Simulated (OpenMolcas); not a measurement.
# Pm²⁺ among point charges: CASSCF levels and susceptibility, part 2 of 2

How does a field of 8 point charges split the states of Pm²⁺, and what χT follows?

OpenMolcas 26.06; ANO-RCC-VTZP, DKH2, active space 5 electrons in 7 orbitals (4f), orbitals: highest spin of each parity. Surroundings: 8 point charges of -1 e arranged as a square antiprism (D4d), 2.53 Å from the ion, with a polar angle of 54.4° against the regular 57.3°. The active orbitals were held to one l.

## (6) RASSI: spin-orbit coupling between the states

Contents of a.inp:

```
&RASSI
NrOfJobIphs=3 21 108 41
1 2 3 4 5 6 7 8 9 10 11 12 13 14 15 16 17 18 19 20 21
1 2 3 4 5 6 7 8 9 10 11 12 13 14 15 16 17 18 19 20 21 22 23 24 25 26 27
28 29 30 31 32 33 34 35 36 37 38 39 40 41 42 43 44 45 46 47 48 49 50 51
52 53 54 55 56 57 58 59 60 61 62 63 64 65 66 67 68 69 70 71 72 73 74 75
76 77 78 79 80 81 82 83 84 85 86 87 88 89 90 91 92 93 94 95 96 97 98 99
100 101 102 103 104 105 106 107 108
1 2 3 4 5 6 7 8 9 10 11 12 13 14 15 16 17 18 19 20 21 22 23 24 25 26 27
28 29 30 31 32 33 34 35 36 37 38 39 40 41
IphNames
JOB001
JOB002
JOB003
EJob
SpinOrbit
DIPRint=1.0
SOCoupling=1000.0
Subsets=2
Property=9
'ANGMOM' 1 'ANGMOM' 2 'ANGMOM' 3 'MLTPL  1' 1 'MLTPL  1' 2 'MLTPL  1' 3
'AMFI' 1 'AMFI' 2 'AMFI' 3
SOProperty=3
'ANGMOM' 1 'ANGMOM' 2 'ANGMOM' 3
```

What it wrote:

```text
SPIN-FREE ENERGIES:
  (Shifted by EMIN (a.u.) =     -10014.9805056304)

 SF State       Relative EMIN(au)   Rel lowest level(eV)    D:o, cm**(-1)      L_eff

     1             0.0000000000        0.0000000000              0.0000         5.0
     2             0.0001781252        0.0048470331             39.0940         5.0
     3             0.0001781252        0.0048470331             39.0940         5.0
     4             0.0002743942        0.0074666460             60.2226         5.0
     5             0.0002743942        0.0074666460             60.2226         5.0
     6             0.0006278430        0.0170844797            137.7956         5.0
     7             0.0006278442        0.0170845117            137.7959         5.0
     8             0.0012207840        0.0332192257            267.9311         5.0
     9             0.0012207840        0.0332192257            267.9311         5.0
    10             0.0015604648        0.0424624093            342.4824         5.0
    11             0.0015604648        0.0424624093            342.4824         5.0
    12             0.0277487510        0.7550819825           6090.1469         3.0
    13             0.0277522032        0.7551759205           6090.9046         3.0
    14             0.0277522032        0.7551759205           6090.9046         3.0
    15             0.0278997529        0.7591909517           6123.2880         3.0
    16             0.0278997529        0.7591909517           6123.2880         3.0
    17             0.0283144839        0.7704763579           6214.3109         3.0
    18             0.0283144844        0.7704763713           6214.3110         3.0
    22             0.0899079516        2.4465199983          19732.5145         6.0
    23             0.0899607762        2.4479574271          19744.1082         5.9
    24             0.0899607762        2.4479574271          19744.1082         5.9
    25             0.0900277928        2.4497810433          19758.8166         6.1
    26             0.0900277928        2.4497810433          19758.8166         6.1
    27             0.0902493230        2.4558091868          19807.4369         5.8
    28             0.0902493237        2.4558092063          19807.4371         5.8
    29             0.0906024063        2.4654170724          19884.9297         5.4
    30             0.0906024063        2.4654170724          19884.9297         5.4
    31             0.0909188892        2.4740290107          19954.3897         6.1
    32             0.0909188892        2.4740290107          19954.3897         6.1
    33             0.0910056028        2.4763886074          19973.4211         9.0
    34             0.0910056028        2.4763886074          19973.4211         9.0
    35             0.0910332925        2.4771420841          19979.4983         4.0
    36             0.0910612670        2.4779033081          19985.6380         6.1
    37             0.0910612670        2.4779033081          19985.6380         6.1
    38             0.0913924472        2.4869151817          20058.3237         7.2
    39             0.0913924472        2.4869151817          20058.3237         7.2
    40             0.0914500183        2.4884817699          20070.9591         8.5
    41             0.0915436408        2.4910293686          20091.5068         4.3
    42             0.0915436408        2.4910293686          20091.5068         4.3
    43             0.0916670589        2.4943877445          20118.5939         6.2
Eigenvalues of complex Hamiltonian:
   -----------------------------------
  (Shifted by EMIN (a.u.) =     -10014.9805056304)

 SO State       Relative EMIN(au)   Rel lowest level(eV)    D:o, cm**(-1)     J-value

     1            -0.0156413025        0.0000000000              0.0000         2.5
     2            -0.0156413025        0.0000000000              0.0000         2.5
     3            -0.0153002884        0.0092794649             74.8439         1.2
     4            -0.0153002884        0.0092794649             74.8439         1.2
     5            -0.0151263765        0.0140118488            113.0132         2.1
     6            -0.0151263765        0.0140118488            113.0132         2.1
     7            -0.0116347105        0.1090249210            879.3453         2.6
     8            -0.0116347105        0.1090249210            879.3453         2.6
     9            -0.0115592117        0.1110793480            895.9154         3.5
    10            -0.0115592117        0.1110793480            895.9154         3.5
    11            -0.0114803125        0.1132263041            913.2317         3.2
    12            -0.0114803125        0.1132263041            913.2317         3.2
    13            -0.0113540874        0.1166610661            940.9350         1.5
    14            -0.0113540874        0.1166610661            940.9350         1.5
    15            -0.0070281622        0.2343754854           1890.3658         3.1
    16            -0.0070281622        0.2343754854           1890.3658         3.1
    17            -0.0069729954        0.2358766530           1902.4735         3.8
    18            -0.0069729954        0.2358766530           1902.4735         3.8
    19            -0.0069586036        0.2362682714           1905.6321         4.5
    20            -0.0069586036        0.2362682714           1905.6321         4.5
    21            -0.0069340481        0.2369364624           1911.0214         4.3
    22            -0.0069340481        0.2369364624           1911.0214         4.3
    23            -0.0067342012        0.2423745724           1954.8828         1.7
    24            -0.0067342012        0.2423745724           1954.8828         1.7
    25            -0.0018768322        0.3745503182           3020.9520         5.5
    26            -0.0018768322        0.3745503182           3020.9520         5.5
    27            -0.0018167556        0.3761850852           3034.1373         5.3
    28            -0.0018167556        0.3761850852           3034.1373         5.3
    29            -0.0017579566        0.3777850859           3047.0422         5.0
    30            -0.0017579566        0.3777850859           3047.0422         5.0
    31            -0.0017243722        0.3786989647           3054.4131         3.5
    32            -0.0017243722        0.3786989647           3054.4131         3.5
    33            -0.0017242946        0.3787010777           3054.4302         4.4
    34            -0.0017242946        0.3787010777           3054.4302         4.4
    35            -0.0016216014        0.3814954998           3076.9687         1.9
    36            -0.0016216014        0.3814954998           3076.9687         1.9
    37             0.0035470190        0.5221408266           4211.3498         6.5
    38             0.0035470190        0.5221408266           4211.3498         6.5
    39             0.0036431205        0.5247558817           4232.4416         6.3
    40             0.0036431205        0.5247558817           4232.4416         6.3
    41             0.0037793444        0.5284627220           4262.3393         2.1
Weights of the five most important spin-orbit-free states for each spin-orbit state.

 SO State  Total energy (au)           Spin-free states, spin, and weights
 -------------------------------------------------------------------------------------------------------
    1        -0.015641       1 2.5  0.2384    2 2.5  0.2036    3 2.5  0.2036    6 2.5  0.1224    7 2.5  0.1224
    2        -0.015641       1 2.5  0.2384    2 2.5  0.2036    3 2.5  0.2036    6 2.5  0.1224    7 2.5  0.1224
    3        -0.015300       4 2.5  0.3107    5 2.5  0.3107   10 2.5  0.1085   11 2.5  0.1085    8 2.5  0.0446
    4        -0.015300       4 2.5  0.3107    5 2.5  0.3107   10 2.5  0.1085   11 2.5  0.1085    8 2.5  0.0446
    5        -0.015126       8 2.5  0.1284    9 2.5  0.1284    7 2.5  0.1240    6 2.5  0.1240    3 2.5  0.1001
    6        -0.015126       8 2.5  0.1284    9 2.5  0.1284    7 2.5  0.1240    6 2.5  0.1240    3 2.5  0.1001
    7        -0.011635       6 2.5  0.1382    7 2.5  0.1382    4 2.5  0.1115    5 2.5  0.1115    8 2.5  0.1057
    8        -0.011635       6 2.5  0.1382    7 2.5  0.1382    4 2.5  0.1115    5 2.5  0.1115    8 2.5  0.1057
    9        -0.011559       6 2.5  0.1942    7 2.5  0.1942    8 2.5  0.1398    9 2.5  0.1398    3 2.5  0.1235
   10        -0.011559       6 2.5  0.1942    7 2.5  0.1942    9 2.5  0.1398    8 2.5  0.1398    3 2.5  0.1235
   11        -0.011480       1 2.5  0.2317   10 2.5  0.1876   11 2.5  0.1876    2 2.5  0.1387    3 2.5  0.1387
   12        -0.011480       1 2.5  0.2317   11 2.5  0.1876   10 2.5  0.1876    2 2.5  0.1387    3 2.5  0.1387
```

Time for these steps: 1.7 min (1 thread, shared host).

States without spin-orbit coupling:

```csv
state,degeneracy,E (cm-1),free-ion L (%)
sextet,1,0,H (100)
sextet,2,39,H (100)
sextet,2,60,H (100)
sextet,2,138,H (100)
sextet,2,268,H (100)
sextet,2,342,H (100)
sextet,1,6090,F (100)
sextet,2,6091,F (100)
sextet,2,6123,F (100)
sextet,2,6214,F (100)
quartet,1,19733,I (100)
quartet,2,19744,I (94)
quartet,2,19759,I (98)
quartet,2,19807,I (90)
quartet,2,19885,I (72)
quartet,2,19954,I (96)
quartet,2,19973,M (100)
quartet,1,19979,F (89)
quartet,2,19986,I (95)
quartet,2,20058,M (60)
quartet,1,20071,M (89)
quartet,2,20092,F (69)
quartet,2,20119,F (56)
quartet,2,20133,M (94)
```

With spin-orbit coupling:

```tsv
E (cm-1)	Degeneracy	2S+1	J	abs mJ (%)	g
0.0	2	6	2.51	1/2 (100)	0.63 0.68 0.68
74.8	2	6	2.51	5/2 (100)	0.00 0.00 1.17
113.0	2	6	2.52	3/2 (100)	0.00 0.00 1.60
879.3	2	6	3.50	5/2 (100)	0.00 0.00 4.71
895.9	2	6	3.50	1/2 (100)	0.74 2.98 2.98
913.2	2	6	3.49	3/2 (100)	0.00 0.00 2.30
940.9	2	6	3.51	7/2 (100)	0.00 0.00 5.54
1890	2	6	4.50	7/2 (100)	0.00 0.00 7.85
1902	2	6	4.50	5/2 (100)	0.00 0.00 5.47
1906	2	6	4.50	1/2 (100)	1.00 5.11 5.11
1911	2	6	4.50	3/2 (100)	0.00 0.00 3.10
1955	2	6	4.51	9/2 (100)	0.00 0.00 9.39
3021	2	6	5.50	1/2 (100)	1.14 7.04 7.04
3034	2	6	5.50	3/2 (100)	0.00 0.00 3.50
3047	2	6	5.50	5/2 (100)	0.00 0.00 5.99
3054	4	6	5.50	9/2 (50)	
3077	2	6	5.51	11/2 (100)	0.00 0.00 12.98
4211	2	6	6.50	1/2 (100)	1.23 8.85 8.85
4232	2	6	6.49	3/2 (100)	0.00 0.00 3.70
4262	2	6	6.51	13/2 (100)	0.00 0.00 16.47
4268	2	6	6.50	5/2 (100)	0.00 0.00 6.26
4305	2	6	6.50	7/2 (100)	0.00 0.00 8.93
4324	2	6	6.49	11/2 (100)	0.00 0.00 14.29
4328	2	6	6.50	9/2 (100)	0.00 0.00 11.64
```

The table of states holds 24 of 92 computed; the rest, higher up, is left out. Principal g values are given for doublets only; a zero marks a field direction without first-order Zeeman splitting.

Powder χT (cm³ K/mol): 0.04 at 2 K, 0.05 at 5 K, 0.05 at 10 K, 0.07 at 20 K, 0.11 at 50 K, 0.17 at 100 K, 0.22 at 150 K, 0.27 at 200 K, 0.33 at 250 K, 0.38 at 300 K.

Stevens parameters of the J = 5/2 multiplet, 113 cm⁻¹ wide (cm⁻¹): B20 = 3.110e+00, B40 = -3.145e-01.

Orbitals of the lowest block (energies include the constant potential of the surroundings):

```csv
shell,space,energy (hartree),mean occupation,⟨r²⟩ (bohr²)
1s,inactive,-1665.5848,2.000,0.000698
2s,inactive,-274.1038,2.000,0.0115
2p,inactive,-244.8929,6.000,0.00920
3s,inactive,-60.5927,2.000,0.0769
3p,inactive,-51.1658,6.000,0.0769
3d,inactive,-38.0263,10.000,0.0653
4s,inactive,-11.8523,2.000,0.397
4p,inactive,-8.6505,6.000,0.448
4d,inactive,-3.9653,10.000,0.554
4f,RAS2,,5.000,1.23
5s,inactive,-0.6978,2.000,2.43
5p,inactive,0.1638,6.000,3.27
```

## (7) What came out

The summary covers parts 1 to 2.

| quantity | value |
| --- | --- |
| method | CASSCF |
| spin-free ground state | sextet, 1-fold in its orbital part |
| first state of the same spin within the active space | sextet at 39.1 cm⁻¹ |
| lowest level | 2-fold, g = 0.63, 0.68, 0.68 |
| next level | 74.8 cm⁻¹ |
| χT at 300 K | 0.38 cm³ K/mol |
| effective moment at 300 K | 1.75 μB |

In words: The spin-free ground state (sextet) comes to 100 % from free-ion H terms and keeps the highest spin of the shell. The quartets, doublets rest on orbitals optimised for another spin in at least one step, which raises them against the optimised states. Not all states of the active space went into the spin-orbit step. High states of lower spin are left out of the spin-orbit mixing, and CASSCF puts spin-flip levels too high. Point charges carry no covalency, so the field is a model and not that of real ligands.

Cost: the OpenMolcas run behind this took 1.7 min (wall time) on one thread (processor not recorded). The command was `OMP_NUM_THREADS=1 MOLCAS_MEM=2252 MOLCAS_PROJECT=a pymolcas a.inp > a.log`.
